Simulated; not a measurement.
**The indium atom (doublet): density functionals in def2-TZVPP**

What do functionals of several rungs give for the indium atom (doublet)?

Program: an electronic-structure code, Gaussian basis. Level of theory: def2-TZVPP, all electrons in the functionals, frozen cores in the correlation of double hybrids and RPA. These are calculated values, not measurements.

Plan: SPW92, PBE, BLYP, revPBE, r2SCAN, B97M-V, PBE0, B3LYP, r2SCANh, r2SCAN0, BHLYP, CAM-B3LYP, wB97X-V, wB97M-V, HSE06, B2PLYP, PBE-QIDH, RPA-PBE.

## Step 1: The atom

A free atom, in its lowest state of this spin that the program finds. No spin-orbit coupling is included. Elements past krypton take def2 core potentials.

1 atom, charge 0, spin multiplicity 2.

No dispersion term is added; B97M-V, wB97X-V, wB97M-V hold VV10 nonlocal correlation. B3LYP takes the VWN-RPA correlation. HSE06 is the plane-wave form.

## Step 2: SPW92 (unrestricted)

File in.yaml:

```yaml
crystal:
  periodic: [false, false, false]
  atoms:
    - {symbol: In, position_ang: [0.000000, 0.000000, 0.000000]}
basis:
  gaussian: {orbitals: def2-TZVPP}
magnetization: {spin_polarized: true, initial_magnetization: 1}
hamiltonian: {xc: {name: SPW92}}
```

Launch:

```sh
> dft run in.yaml --threads 1 --pin off --events-out ev --progress --plain --max-ram 2393MiB
```

The program printed:

```text
Functional definition: SPW92
  name "SPW92"
  cite "Dirac, Proc. Camb. Phil. Soc. 26, 376 (1930) doi:10.1017/S0305004100016108"
  cite "Slater, Phys. Rev. 81, 385 (1951) doi:10.1103/PhysRev.81.385"
  cite "Perdew & Wang, Phys. Rev. B 45, 13244 (1992) doi:10.1103/PhysRevB.45.13244"
  exchange = slater_x
  correlation = pw_c
379 factors; their error is unknown
mean field evaluation 1: about -5164.3059 eV, gradient 6.2e0 eV
mean field evaluation 2: about -5164.2867 eV, gradient 6.4e0 eV
mean field evaluation 4: about -5164.4135 eV, gradient 1.5e0 eV
mean field evaluation 8: about -5164.4271 eV, gradient 6.0e-1 eV
mean field evaluation 16: about -5164.4272 eV, gradient 3.5e-3 eV
mean field evaluation 32: about -5164.3747 eV, gradient 2.7e0 eV
mean field -5164.42723705 eV, -189.7892003871 hartree, gradient 1.4e-5 eV, S^2 0.750760; 3 other end points of the search recorded, 0 dependent functions left out
reference -5164.42726337 eV, -189.7892013544 hartree; 11, 10 occupied and 39, 40 virtual orbitals, 379 factors
Total energy: -5164.42726337 eV, -189.7892013544 hartree
```

Wall time 0.57 s (1 thread of Intel Xeon 6975P-C, shared host).

From the report: ⟨S²⟩ of the determinant 0.751 (pure doublet: 0.75).

## Step 3: PBE (unrestricted)

in.yaml: that of step 2 with these lines changed.

```diff
@@ -7,2 +7,3 @@
 magnetization: {spin_polarized: true, initial_magnetization: 1}
-hamiltonian: {xc: {name: SPW92}}
+hamiltonian: {xc: {name: PBE}}
+output: {orbitals: {seedname: orbitals}}
```

Launched as before.

The program printed:

```text
Functional definition: PBE
  name "PBE"
  cite "Perdew, Burke & Ernzerhof, Phys. Rev. Lett. 77, 3865 (1996) doi:10.1103/PhysRevLett.77.3865"
  parent pbe
  parameter kappa = 0.804
  parameter beta = 0.06672455060314922
  exchange = pbe_x(kappa = kappa, mu = beta*pi^2/3)
  correlation = pbe_c(beta = beta)
379 factors; their error is unknown
mean field evaluation 1: about -5173.2942 eV, gradient 3.6e0 eV
mean field evaluation 2: about -5173.3475 eV, gradient 2.2e0 eV
mean field evaluation 4: about -5173.3590 eV, gradient 6.7e-2 eV
mean field evaluation 8: about -5173.3566 eV, gradient 4.5e-4 eV
mean field evaluation 16: about -5173.3566 eV, gradient 6.8e-4 eV
mean field evaluation 32: about -5173.3566 eV, gradient 4.2e-4 eV
mean field -5173.35659289 eV, -190.1173481615 hartree, gradient 4.5e-5 eV, S^2 0.751805; 3 other end points of the search recorded, 0 dependent functions left out
reference -5173.35662626 eV, -190.1173493881 hartree; 11, 10 occupied and 39, 40 virtual orbitals, 379 factors
Total energy: -5173.35662626 eV, -190.1173493881 hartree
```

Run time: 1.1 s. Hardware: 1 thread of Intel Xeon 6975P-C, shared host.

From the report: ⟨S²⟩ of the determinant 0.752 (pure doublet: 0.75).

## Step 4: BLYP (unrestricted)

in.yaml: that of step 3 with these lines changed.

```diff
@@ -7,3 +7,2 @@
 magnetization: {spin_polarized: true, initial_magnetization: 1}
-hamiltonian: {xc: {name: PBE}}
-output: {orbitals: {seedname: orbitals}}
+hamiltonian: {xc: {name: BLYP}}
```

The command is unchanged.

The program printed:

```text
Functional definition: BLYP
  name "BLYP"
  cite "Becke, Phys. Rev. A 38, 3098 (1988) doi:10.1103/PhysRevA.38.3098"
  cite "Lee, Yang & Parr, Phys. Rev. B 37, 785 (1988) doi:10.1103/PhysRevB.37.785"
  parameter beta = 0.0042
  parameter a = 0.04918
  parameter b = 0.132
  parameter c = 0.2533
  parameter d = 0.349
  exchange = b88_x(beta = beta)
  correlation = lyp_c(a = a, b = b, c = c, d = d)
379 factors; their error is unknown
mean field evaluation 1: about -5172.2917 eV, gradient 3.9e0 eV
mean field evaluation 2: about -5172.3519 eV, gradient 2.6e0 eV
mean field evaluation 4: about -5172.3682 eV, gradient 5.9e-2 eV
mean field evaluation 8: about -5172.3659 eV, gradient 4.3e-4 eV
mean field evaluation 16: about -5172.3659 eV, gradient 8.0e-4 eV
mean field evaluation 32: about -5172.3132 eV, gradient 2.6e0 eV
mean field -5172.36587278 eV, -190.0809398690 hartree, gradient 1.8e-5 eV, S^2 0.751186; 5 other end points of the search recorded, 0 dependent functions left out
reference -5172.36608832 eV, -190.0809477902 hartree; 11, 10 occupied and 39, 40 virtual orbitals, 379 factors
Total energy: -5172.36608832 eV, -190.0809477902 hartree
```

It took 1.1 s on 1 thread of Intel Xeon 6975P-C, shared host.

From the report: ⟨S²⟩ of the determinant 0.751 (pure doublet: 0.75).

## Step 5: revPBE (unrestricted)

in.yaml: that of step 4 with these lines changed.

```diff
@@ -7,2 +7,2 @@
 magnetization: {spin_polarized: true, initial_magnetization: 1}
-hamiltonian: {xc: {name: BLYP}}
+hamiltonian: {xc: {name: revPBE}}
```

Launched as before.

The program printed:

```text
Functional definition: revPBE
  name "revPBE"
  cite "Zhang & Yang, Phys. Rev. Lett. 80, 890 (1998) doi:10.1103/PhysRevLett.80.890"
  cite "Perdew, Burke & Ernzerhof, Phys. Rev. Lett. 77, 3865 (1996) doi:10.1103/PhysRevLett.77.3865"
  parameter kappa = 1.245
  parameter beta = 0.06672455060314922
  exchange = pbe_x(kappa = kappa, mu = beta*pi^2/3)
  correlation = pbe_c(beta = beta)
379 factors; their error is unknown
mean field evaluation 1: about -5174.7481 eV, gradient 3.1e0 eV
mean field evaluation 2: about -5174.8023 eV, gradient 1.6e0 eV
mean field evaluation 4: about -5174.8086 eV, gradient 8.4e-2 eV
mean field evaluation 8: about -5174.8062 eV, gradient 5.0e-4 eV
mean field evaluation 16: about -5174.8062 eV, gradient 6.0e-4 eV
mean field evaluation 32: about -5174.8062 eV, gradient 1.6e-5 eV
mean field -5174.80615833 eV, -190.1706187090 hartree, gradient 5.2e-5 eV, S^2 0.752270; 2 other end points of the search recorded, 0 dependent functions left out
reference -5174.80619986 eV, -190.1706202352 hartree; 11, 10 occupied and 39, 40 virtual orbitals, 379 factors
Total energy: -5174.80619986 eV, -190.1706202352 hartree
```

Run time: 0.99 s. Hardware: 1 thread of Intel Xeon 6975P-C, shared host.

From the report: ⟨S²⟩ of the determinant 0.752 (pure doublet: 0.75).

## Step 6: r2SCAN (unrestricted)

in.yaml: that of step 5 with these lines changed.

```diff
@@ -7,2 +7,2 @@
 magnetization: {spin_polarized: true, initial_magnetization: 1}
-hamiltonian: {xc: {name: revPBE}}
+hamiltonian: {xc: {name: r2SCAN}}
```

The command is unchanged.

The program printed:

```text
Functional definition: r2SCAN
  name "r2SCAN"
  cite "Furness, Kaplan, Ning, Perdew & Sun, J. Phys. Chem. Lett. 11, 8208 (2020) doi:10.1021/acs.jpclett.0c02405"
  cite "Furness, Kaplan, Ning, Perdew & Sun, J. Phys. Chem. Lett. 11, 9248 (2020) doi:10.1021/acs.jpclett.0c03077"
  parent r2scan
  parameter k0 = 0.174
  parameter k1 = 0.065
  parameter a1 = 4.9479
  exchange = r2scan_x(k0 = k0, k1 = k1, a1 = a1)
  correlation = r2scan_c
379 factors; their error is unknown
mean field evaluation 1: about -5175.0410 eV, gradient 2.5e0 eV
mean field evaluation 2: about -5175.1009 eV, gradient 4.5e-1 eV
mean field evaluation 4: about -5175.1014 eV, gradient 9.9e-2 eV
mean field evaluation 8: about -5175.1015 eV, gradient 7.1e-4 eV
mean field evaluation 16: about -5175.1015 eV, gradient 6.9e-4 eV
mean field evaluation 32: about -5175.1014 eV, gradient 1.1e-1 eV
mean field -5175.10150724 eV, -190.1814725811 hartree, gradient 4.8e-5 eV, S^2 0.755261; 3 other end points of the search recorded, 0 dependent functions left out
reference -5175.10152721 eV, -190.1814733151 hartree; 11, 10 occupied and 39, 40 virtual orbitals, 379 factors
Total energy: -5175.10152721 eV, -190.1814733151 hartree
```

It took 2.2 s on 1 thread of Intel Xeon 6975P-C, shared host.

From the report: ⟨S²⟩ of the determinant 0.755 (pure doublet: 0.75).

## Step 7: B97M-V (unrestricted)

in.yaml: that of step 6 with these lines changed.

```diff
@@ -7,2 +7,2 @@
 magnetization: {spin_polarized: true, initial_magnetization: 1}
-hamiltonian: {xc: {name: r2SCAN}}
+hamiltonian: {xc: {name: B97M-V}}
```

Launched as before.

The program printed:

```text
Functional definition: B97M-V
  name "B97M-V"
  cite "Mardirossian & Head-Gordon, J. Chem. Phys. 142, 074111 (2015) doi:10.1063/1.4907719"
  cite "Becke, J. Chem. Phys. 107, 8554 (1997) doi:10.1063/1.475007"
  cite "Vydrov & Van Voorhis, J. Chem. Phys. 133, 244103 (2010) doi:10.1063/1.3521275"
  # Of w^i u^j: cxij and so on, Table III.
  parameter cx00 = 1.000
  parameter cx01 = 1.308
  parameter cx02 = 1.901
  parameter cx10 = 0.416
  parameter cx11 = 3.070
  parameter css00 = 1.000
  parameter css02 = -1.855
  parameter css10 = -5.668
  parameter css32 = -20.497
  parameter css42 = -20.364
  parameter cos00 = 1.000
  parameter cos01 = 1.573
  parameter cos03 = -6.298
  parameter cos10 = 2.535
  parameter cos32 = -6.427
  parameter b = 6.0
  parameter c = 0.01
  gx(w, u) = cx00 + cx01*u + cx02*u^2 + (cx10 + cx11*u)*w
  gss(w, u) = css00 + css02*u^2 + css10*w + (css32*w^3 + css42*w^4)*u^2
  gos(w, u) = cos00 + cos01*u + cos03*u^3 + cos10*w + cos32*w^3*u^2
  exchange = spin_sum(e_x_unif_s*gx(b97_w, b97_u_x))
  correlation = spin_sum(e_c_pw_mod_same_spin*gss(b97_w, b97_u_same))
      + integral(e_c_pw_mod_opposite_spin*gos(b97_w_opposite, b97_u_opposite)) + vv10(b, c)
379 factors; their error is unknown
mean field evaluation 1: about -5173.1502 eV, gradient 2.2e0 eV
mean field evaluation 2: about -5173.1860 eV, gradient 3.1e-1 eV
mean field evaluation 4: about -5173.1870 eV, gradient 7.8e-2 eV
mean field evaluation 8: about -5173.1846 eV, gradient 4.4e-4 eV
mean field evaluation 16: about -5173.1846 eV, gradient 3.2e-5 eV
mean field -5173.18464517 eV, -190.1110291994 hartree, gradient 4.3e-6 eV, S^2 0.751203; 1 other end points of the search recorded, 0 dependent functions left out
reference -5173.18469351 eV, -190.1110309758 hartree; 11, 10 occupied and 39, 40 virtual orbitals, 379 factors
Total energy: -5173.18469351 eV, -190.1110309758 hartree
```

Run time: 2.3 s. Hardware: 1 thread of Intel Xeon 6975P-C, shared host.

From the report: ⟨S²⟩ of the determinant 0.751 (pure doublet: 0.75).

## Step 8: PBE0 (unrestricted)

in.yaml: that of step 7 with these lines changed.

```diff
@@ -7,2 +7,3 @@
 magnetization: {spin_polarized: true, initial_magnetization: 1}
-hamiltonian: {xc: {name: B97M-V}}
+hamiltonian: {xc: {name: PBE0}}
+output: {orbitals: {seedname: orbitals}}
```

Launched as before.

The program printed:

```text
Functional definition: PBE0
  name "PBE0"
  cite "Adamo & Barone, J. Chem. Phys. 110, 6158 (1999) doi:10.1063/1.478522"
  cite "Perdew, Burke & Ernzerhof, Phys. Rev. Lett. 77, 3865 (1996) doi:10.1103/PhysRevLett.77.3865"
  parent pbe
  parameter a = 0.25
  parameter kappa = 0.804
  parameter beta = 0.06672455060314922
  exchange = (1 - a)*pbe_x(kappa = kappa, mu = beta*pi^2/3) + a*exact_x
  correlation = pbe_c(beta = beta)
444 factors; their error is unknown
mean field evaluation 1: about -5173.1726 eV, gradient 2.2e0 eV
mean field evaluation 2: about -5173.2066 eV, gradient 5.9e-1 eV
mean field evaluation 4: about -5173.2081 eV, gradient 5.7e-2 eV
mean field evaluation 8: about -5173.2649 eV, gradient 1.5e-3 eV
mean field evaluation 16: about -5173.2649 eV, gradient 2.3e-4 eV
mean field -5173.26485180 eV, -190.1139767387 hartree, gradient 1.3e-5 eV, S^2 0.753242; 1 other end points of the search recorded, 0 dependent functions left out
reference -5173.26487708 eV, -190.1139776676 hartree; 11, 10 occupied and 39, 40 virtual orbitals, 444 factors
Total energy: -5173.26487708 eV, -190.1139776676 hartree
```

It took 0.84 s on 1 thread of Intel Xeon 6975P-C, shared host.

From the report: ⟨S²⟩ of the determinant 0.753 (pure doublet: 0.75).

## Step 9: B3LYP (unrestricted)

in.yaml: that of step 8 with these lines changed.

```diff
@@ -7,3 +7,2 @@
 magnetization: {spin_polarized: true, initial_magnetization: 1}
-hamiltonian: {xc: {name: PBE0}}
-output: {orbitals: {seedname: orbitals}}
+hamiltonian: {xc: {name: B3LYP}}
```

Launched as before.

The program printed:

```text
Functional definition: B3LYP
  name "B3LYP"
  cite "Stephens, Devlin, Chabalowski & Frisch, J. Phys. Chem. 98, 11623 (1994) doi:10.1021/j100096a001"
  cite "Becke, Phys. Rev. A 38, 3098 (1988) doi:10.1103/PhysRevA.38.3098"
  cite "Lee, Yang & Parr, Phys. Rev. B 37, 785 (1988) doi:10.1103/PhysRevB.37.785"
  cite "Vosko, Wilk & Nusair, Can. J. Phys. 58, 1200 (1980) doi:10.1139/p80-159"
  parameter a0 = 0.2
  parameter ax = 0.72
  parameter ac = 0.81
  exchange = (1 - a0 - ax)*slater_x + ax*b88_x + a0*exact_x
  correlation = (1 - ac)*vwn_rpa_c + ac*lyp_c
413 factors; their error is unknown
mean field evaluation 1: about -5175.1616 eV, gradient 2.6e0 eV
mean field evaluation 2: about -5175.1941 eV, gradient 1.0e0 eV
mean field evaluation 4: about -5175.1967 eV, gradient 4.7e-2 eV
mean field evaluation 8: about -5175.2418 eV, gradient 8.9e-4 eV
mean field evaluation 16: about -5175.2418 eV, gradient 1.1e-4 eV
mean field -5175.24183851 eV, -190.1866296605 hartree, gradient 6.8e-6 eV, S^2 0.751968; 1 other end points of the search recorded, 0 dependent functions left out
reference -5175.24199958 eV, -190.1866355797 hartree; 11, 10 occupied and 39, 40 virtual orbitals, 413 factors
Total energy: -5175.24199958 eV, -190.1866355797 hartree
```

Run time: 0.82 s. Hardware: 1 thread of Intel Xeon 6975P-C, shared host.

From the report: ⟨S²⟩ of the determinant 0.752 (pure doublet: 0.75).

## Step 10: r2SCANh (unrestricted)

in.yaml: that of step 9 with these lines changed.

```diff
@@ -7,2 +7,2 @@
 magnetization: {spin_polarized: true, initial_magnetization: 1}
-hamiltonian: {xc: {name: B3LYP}}
+hamiltonian: {xc: {name: r2SCANh}}
```

Same command.

The program printed:

```text
Functional definition: r2SCANh
  name "r2SCANh"
  cite "Bursch, Neugebauer, Ehlert & Grimme, J. Chem. Phys. 156, 134105 (2022) doi:10.1063/5.0086040"
  cite "Furness, Kaplan, Ning, Perdew & Sun, J. Phys. Chem. Lett. 11, 8208 (2020) doi:10.1021/acs.jpclett.0c02405"
  cite "Furness, Kaplan, Ning, Perdew & Sun, J. Phys. Chem. Lett. 11, 9248 (2020) doi:10.1021/acs.jpclett.0c03077"
  parent r2scan
  parameter a = 0.1
  parameter k0 = 0.174
  parameter k1 = 0.065
  parameter a1 = 4.9479
  exchange = (1 - a)*r2scan_x(k0 = k0, k1 = k1, a1 = a1) + a*exact_x
  correlation = r2scan_c
379 factors; their error is unknown
mean field evaluation 1: about -5174.6652 eV, gradient 2.3e0 eV
mean field evaluation 2: about -5174.7165 eV, gradient 3.6e-1 eV
mean field evaluation 4: about -5174.7180 eV, gradient 9.2e-2 eV
mean field evaluation 8: about -5174.7406 eV, gradient 8.8e-4 eV
mean field evaluation 16: about -5174.7406 eV, gradient 1.6e-4 eV
mean field -5174.74056080 eV, -190.1682080443 hartree, gradient 6.1e-6 eV, S^2 0.755514; 3 other end points of the search recorded, 0 dependent functions left out
reference -5174.74057881 eV, -190.1682087061 hartree; 11, 10 occupied and 39, 40 virtual orbitals, 379 factors
Total energy: -5174.74057881 eV, -190.1682087061 hartree
```

Wall time 1.9 s (1 thread of Intel Xeon 6975P-C, shared host).

From the report: ⟨S²⟩ of the determinant 0.756 (pure doublet: 0.75).

## Step 11: r2SCAN0 (unrestricted)

in.yaml: that of step 10 with these lines changed.

```diff
@@ -7,2 +7,2 @@
 magnetization: {spin_polarized: true, initial_magnetization: 1}
-hamiltonian: {xc: {name: r2SCANh}}
+hamiltonian: {xc: {name: r2SCAN0}}
```

The command is unchanged.

The program printed:

```text
Functional definition: r2SCAN0
  name "r2SCAN0"
  cite "Bursch, Neugebauer, Ehlert & Grimme, J. Chem. Phys. 156, 134105 (2022) doi:10.1063/5.0086040"
  cite "Furness, Kaplan, Ning, Perdew & Sun, J. Phys. Chem. Lett. 11, 8208 (2020) doi:10.1021/acs.jpclett.0c02405"
  cite "Furness, Kaplan, Ning, Perdew & Sun, J. Phys. Chem. Lett. 11, 9248 (2020) doi:10.1021/acs.jpclett.0c03077"
  parent r2scan
  parameter a = 0.25
  parameter k0 = 0.174
  parameter k1 = 0.065
  parameter a1 = 4.9479
  exchange = (1 - a)*r2scan_x(k0 = k0, k1 = k1, a1 = a1) + a*exact_x
  correlation = r2scan_c
444 factors; their error is unknown
mean field evaluation 1: about -5174.1004 eV, gradient 2.2e0 eV
mean field evaluation 2: about -5174.1480 eV, gradient 4.2e-1 eV
mean field evaluation 4: about -5174.1505 eV, gradient 7.4e-2 eV
mean field evaluation 8: about -5174.2087 eV, gradient 1.6e-3 eV
mean field -5174.20866524 eV, -190.1486612429 hartree, gradient 2.7e-5 eV, S^2 0.755914; 0 other end points of the search recorded, 0 dependent functions left out
reference -5174.20868037 eV, -190.1486617989 hartree; 11, 10 occupied and 39, 40 virtual orbitals, 444 factors
Total energy: -5174.20868037 eV, -190.1486617989 hartree
```

Wall time 1 s (1 thread of Intel Xeon 6975P-C, shared host).

From the report: ⟨S²⟩ of the determinant 0.756 (pure doublet: 0.75).

## Step 12: BHLYP (unrestricted)

in.yaml: that of step 11 with these lines changed.

```diff
@@ -7,2 +7,2 @@
 magnetization: {spin_polarized: true, initial_magnetization: 1}
-hamiltonian: {xc: {name: r2SCAN0}}
+hamiltonian: {xc: {name: BHLYP}}
```

Same command.

The program printed:

```text
Functional definition: BHLYP
  name "BHLYP"
  cite "Becke, J. Chem. Phys. 98, 1372 (1993) doi:10.1063/1.464304"
  cite "Becke, Phys. Rev. A 38, 3098 (1988) doi:10.1103/PhysRevA.38.3098"
  cite "Lee, Yang & Parr, Phys. Rev. B 37, 785 (1988) doi:10.1103/PhysRevB.37.785"
  parameter a = 0.5
  exchange = (1 - a)*b88_x + a*exact_x
  correlation = lyp_c
497 factors; their error is unknown
mean field evaluation 1: about -5171.0894 eV, gradient 2.0e0 eV
mean field evaluation 2: about -5171.1334 eV, gradient 4.2e-1 eV
mean field evaluation 4: about -5171.1372 eV, gradient 5.0e-2 eV
mean field evaluation 8: about -5171.2519 eV, gradient 2.9e-3 eV
mean field -5171.25185722 eV, -190.0400005523 hartree, gradient 2.2e-5 eV, S^2 0.753614; 0 other end points of the search recorded, 0 dependent functions left out
reference -5171.25196451 eV, -190.0400044953 hartree; 11, 10 occupied and 39, 40 virtual orbitals, 497 factors
Total energy: -5171.25196451 eV, -190.0400044953 hartree
```

Wall time 0.48 s (1 thread of Intel Xeon 6975P-C, shared host).

From the report: ⟨S²⟩ of the determinant 0.754 (pure doublet: 0.75).

## Step 13: CAM-B3LYP (unrestricted)

in.yaml: that of step 12 with these lines changed.

```diff
@@ -7,2 +7,2 @@
 magnetization: {spin_polarized: true, initial_magnetization: 1}
-hamiltonian: {xc: {name: BHLYP}}
+hamiltonian: {xc: {name: CAM-B3LYP}}
```

The command is unchanged.

The program printed:

```text
Functional definition: CAM-B3LYP
  name "CAM-B3LYP"
  cite "Yanai, Tew & Handy, Chem. Phys. Lett. 393, 51 (2004) doi:10.1016/j.cplett.2004.06.011"
  cite "Iikura, Tsuneda, Yanai & Hirao, J. Chem. Phys. 115, 3540 (2001) doi:10.1063/1.1383587"
  cite "Becke, Phys. Rev. A 38, 3098 (1988) doi:10.1103/PhysRevA.38.3098"
  cite "Lee, Yang & Parr, Phys. Rev. B 37, 785 (1988) doi:10.1103/PhysRevB.37.785"
  cite "Vosko, Wilk & Nusair, Can. J. Phys. 58, 1200 (1980) doi:10.1139/p80-159"
  parameter alpha = 0.19
  parameter beta = 0.46
  parameter omega = 0.33/bohr
  parameter ac = 0.81
  # Exact exchange under (alpha + beta erf(omega r))/r, Becke's under what is left of 1/r.
  exchange = (1 - alpha - beta)*b88_x + beta*b88_x_sr(omega) + alpha*exact_x + beta*exact_x_lr(omega)
  correlation = (1 - ac)*vwn5_c + ac*lyp_c
413 factors; their error is unknown
87 factors; integrals over basis functions are off by at most 1.1e-4 eV
mean field evaluation 1: about -5172.5884 eV, gradient 2.5e0 eV
mean field evaluation 2: about -5172.6337 eV, gradient 1.1e0 eV
mean field evaluation 4: about -5172.6404 eV, gradient 5.8e-2 eV
mean field evaluation 8: about -5172.6829 eV, gradient 1.4e-3 eV
mean field -5172.68289062 eV, -190.0925900600 hartree, gradient 2.2e-5 eV, S^2 0.753131; 0 other end points of the search recorded, 0 dependent functions left out
reference -5172.68296745 eV, -190.0925928834 hartree; 11, 10 occupied and 39, 40 virtual orbitals, 413 factors
Total energy: -5172.68296745 eV, -190.0925928834 hartree
```

Wall time 0.51 s (1 thread of Intel Xeon 6975P-C, shared host).

From the report: ⟨S²⟩ of the determinant 0.753 (pure doublet: 0.75).

## Step 14: wB97X-V (unrestricted)

in.yaml: that of step 13 with these lines changed.

```diff
@@ -7,2 +7,2 @@
 magnetization: {spin_polarized: true, initial_magnetization: 1}
-hamiltonian: {xc: {name: CAM-B3LYP}}
+hamiltonian: {xc: {name: wB97X-V}}
```

Launched as before.

The program printed:

```text
Functional definition: wB97X-V
  name "wB97X-V"
  cite "Mardirossian & Head-Gordon, Phys. Chem. Chem. Phys. 16, 9904 (2014) doi:10.1039/C3CP54374A"
  cite "Becke, J. Chem. Phys. 107, 8554 (1997) doi:10.1063/1.475007"
  cite "Vydrov & Van Voorhis, J. Chem. Phys. 133, 244103 (2010) doi:10.1063/1.3521275"
  parameter omega = 0.3/bohr
  parameter cx = 0.167
  parameter cx1 = 0.603
  parameter cx2 = 1.194
  parameter css0 = 0.556
  parameter css1 = -0.257
  parameter cos0 = 1.219
  parameter cos1 = -1.850
  parameter b = 6.0
  parameter c = 0.01
  exchange = spin_sum(e_x_unif_sr(omega)*poly(b97_u_x, 1 - cx, cx1, cx2)) + cx*exact_x_sr(omega) + exact_x_lr(omega)
  correlation = spin_sum(e_c_pw_same_spin*poly(b97_u_same, css0, css1))
      + integral(e_c_pw_opposite_spin*poly(b97_u_opposite, cos0, cos1)) + vv10(b, c)
413 factors; their error is unknown
87 factors; integrals over basis functions are off by at most 4.3e-5 eV
mean field evaluation 1: about -5172.3419 eV, gradient 2.4e0 eV
mean field evaluation 2: about -5172.4247 eV, gradient 9.6e-1 eV
mean field evaluation 4: about -5172.4414 eV, gradient 9.1e-2 eV
mean field evaluation 8: about -5172.4783 eV, gradient 6.8e-4 eV
mean field -5172.47826763 eV, -190.0850703038 hartree, gradient 1.1e-5 eV, S^2 0.753588; 0 other end points of the search recorded, 0 dependent functions left out
reference -5172.47826938 eV, -190.0850703680 hartree; 11, 10 occupied and 39, 40 virtual orbitals, 413 factors
Total energy: -5172.47826938 eV, -190.0850703680 hartree
```

Wall time 1.4 s (1 thread of Intel Xeon 6975P-C, shared host).

From the report: ⟨S²⟩ of the determinant 0.754 (pure doublet: 0.75).

(Part 1 of 2 ends here.)
